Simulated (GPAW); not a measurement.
The system is NiAu3.

```
Au Ni
1.0
     4.02817    0.00000    0.00000
     0.00000    4.02817    0.00000
     0.00000    0.00000    4.02817
Au Ni
3 1
Direct
  0.50000 0.50000 0.00000
  0.00000 0.50000 0.50000
  0.50000 0.00000 0.50000
  0.00000 0.00000 0.00000
```

The cell comes from a database or a generator and needn't be the stable form of this composition.

```yaml
Program: GPAW 26.7.0
Task: relaxation of cell and atoms
Functional: PBEsol
Dispersion: D3
Potentials_or_basis: PAW data sets generated in the run's folder for this functional
Cutoff: 600 eV
Basis: pw
k_mesh: 5 × 5 × 5
Occupations: fermi-dirac, width 0.05 eV
Spin: collinear spin, ferromagnetic start
Starting_moments: "[0.0, 0.0, 0.0, 1.0] μB"
```

At the start: pressure -10.6 GPa; volume 16.34 Å³/atom.

Q: How do energy, volume and symmetry change on relaxing?

A: Over 4 steps the energy falls by 36.3 meV/atom and the volume is 15.30 Å³/atom (-6.3 %); space group Pm-3m (No. 221, to 0.05 Å); moment 0.00 μB per cell.

Step by step:
```csv
step,energy change (eV),largest force (eV/Å),pressure (GPa),volume (Å³)
1,0.0000,0.0000,-10.57,65.36
2,-0.0459,0.0000,-8.94,64.61
3,-0.1445,0.0000,0.86,60.91
4,-0.1453,0.0000,-0.04,61.21
```

Final structure:
```
Au Ni
1.0
     3.94105    0.00000    0.00000
     0.00000    3.94105    0.00000
     0.00000    0.00000    3.94105
Au Ni
3 1
Direct
  0.50000 0.50000 0.00000
  0.00000 0.50000 0.50000
  0.50000 0.00000 0.50000
  0.00000 0.00000 0.00000
```

Caveat: with this Au data set, volumes or pressures lay over 1.5 % or 2 GPa off other programs in two to four cells of ten; each step starts from the last one's moments, so a moment once lost doesn't come back; the stock nickel data set gives pressures a few GPa off other programs; the real-space grid changes only in steps as the cell moves; pairwise dispersion overbinds metals, which lowers pressure and volume.

The PBEsol+D3 cell relaxation behind this (4 atoms in its input) took 3 min of wall time on one thread of Arm Neoverse V2. The host was shared with other jobs.
